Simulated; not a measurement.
A run of the program is set up as follows.

The input input.yaml:

```yaml
crystal:
  lattice:
    - [0.0, 2.88728, 2.88728]
    - [2.88728, 0.0, 2.88728]
    - [2.88728, 2.88728, 0.0]
  atoms:
    - { symbol: As, position: [0.0, 0.0, 0.0] }
    - { symbol: Cr, position: [0.5, 0.5, 0.5], spin: 3.0 }
    - { symbol: Cr, position: [0.75, 0.75, 0.75], spin: 3.0 }
    - { symbol: Cr, position: [0.25, 0.25, 0.25], spin: 3.0 }
kpoints:
  mp_grid: { grid: [8, 8, 8] }
scf:
  occupations: { method: fermi_dirac, width: 0.05 }
hamiltonian:
  xc: pbesol
  pseudopotentials: { kind: all_electron, lapw: { basis_error: 0.002 } }
  hubbard:
    sites: [{ species: Cr, l: d, u_eff: 4 }]
    double_counting: fll
    projectors: ortho-atomic
magnetization:
  spin_polarized: true
output:
  forces: true
  stress: true
  eigenvalues: true
  dos: { projected: false, de: 0.1, e_range: [-20, 10] }
  hubbard: {}
```

Potentials or basis: all-electron LAPW, scalar-relativistic.

Launch:

```sh
$ dft run input.yaml --threads 4 --pin off --max-ram 12288MiB --backend cpu --events-out ev --progress --plain --runs-dir out
```

Problem. Estimate the absolute moment.

Solution. 11.49 μB per cell.

Problem. Estimate the net moment.

Solution. 3.75 μB per cell.

States per cell in windows of 0.5 eV (zero at the Fermi level; states under -8 eV left out):
| from (eV) | up | down |
| --- | --- | --- |
| -8.0 | 0.72 | 0.01 |
| -7.5 | 0.21 | 0.26 |
| -7.0 | 0.43 | 0.60 |
| -6.5 | 0.99 | 0.21 |
| -6.0 | 0.46 | 0.86 |
| -5.5 | 0.85 | 0.75 |
| -5.0 | 0.99 | 0.30 |
| -4.5 | 0.84 | 0.09 |
| -4.0 | 0.62 | 1.28 |
| -3.5 | 2.03 | 1.89 |
| -3.0 | 1.46 | 0.50 |
| -2.5 | 0.99 | 0.45 |
| -2.0 | 0.24 | 0.41 |
| -1.5 | 0.14 | 0.41 |
| -1.0 | 0.58 | 0.33 |
| -0.5 | 0.74 | 0.29 |
| 0.0 | 0.45 | 0.17 |
| 0.5 | 0.21 | 0.27 |
| 1.0 | 0.04 | 0.65 |
| 1.5 | 0.30 | 1.29 |
| 2.0 | 0.74 | 0.94 |
| 2.5 | 0.45 | 0.90 |
| 3.0 | 0.91 | 1.15 |
| 3.5 | 1.86 | 0.85 |
| 4.0 | 0.95 | 0.98 |
| 4.5 | 0.64 | 0.60 |
| 5.0 | 0.15 | 1.39 |
| 5.5 | 0.39 | 0.95 |
| 6.0 | 0.47 | 0.35 |
| 6.5 | 0.44 | 0.21 |
| 7.0 | 0.62 | 0.43 |
| 7.5 | 0.43 | 0.67 |

Caveat: the magnetic state may not be the lowest; only a ferromagnetic start was run, and an antiferromagnetic order may lie lower in energy; the U is typed as a test and isn't derived for this compound; the starting moments weren't kept. The state reached can hang on the start; a lower one may exist.

The run behind this (4 atoms in its input) needed 5 min of wall time on 4 threads of Arm Neoverse V2, with a peak memory of 1.9 GiB. The host was shared with other jobs. The program was a development build.
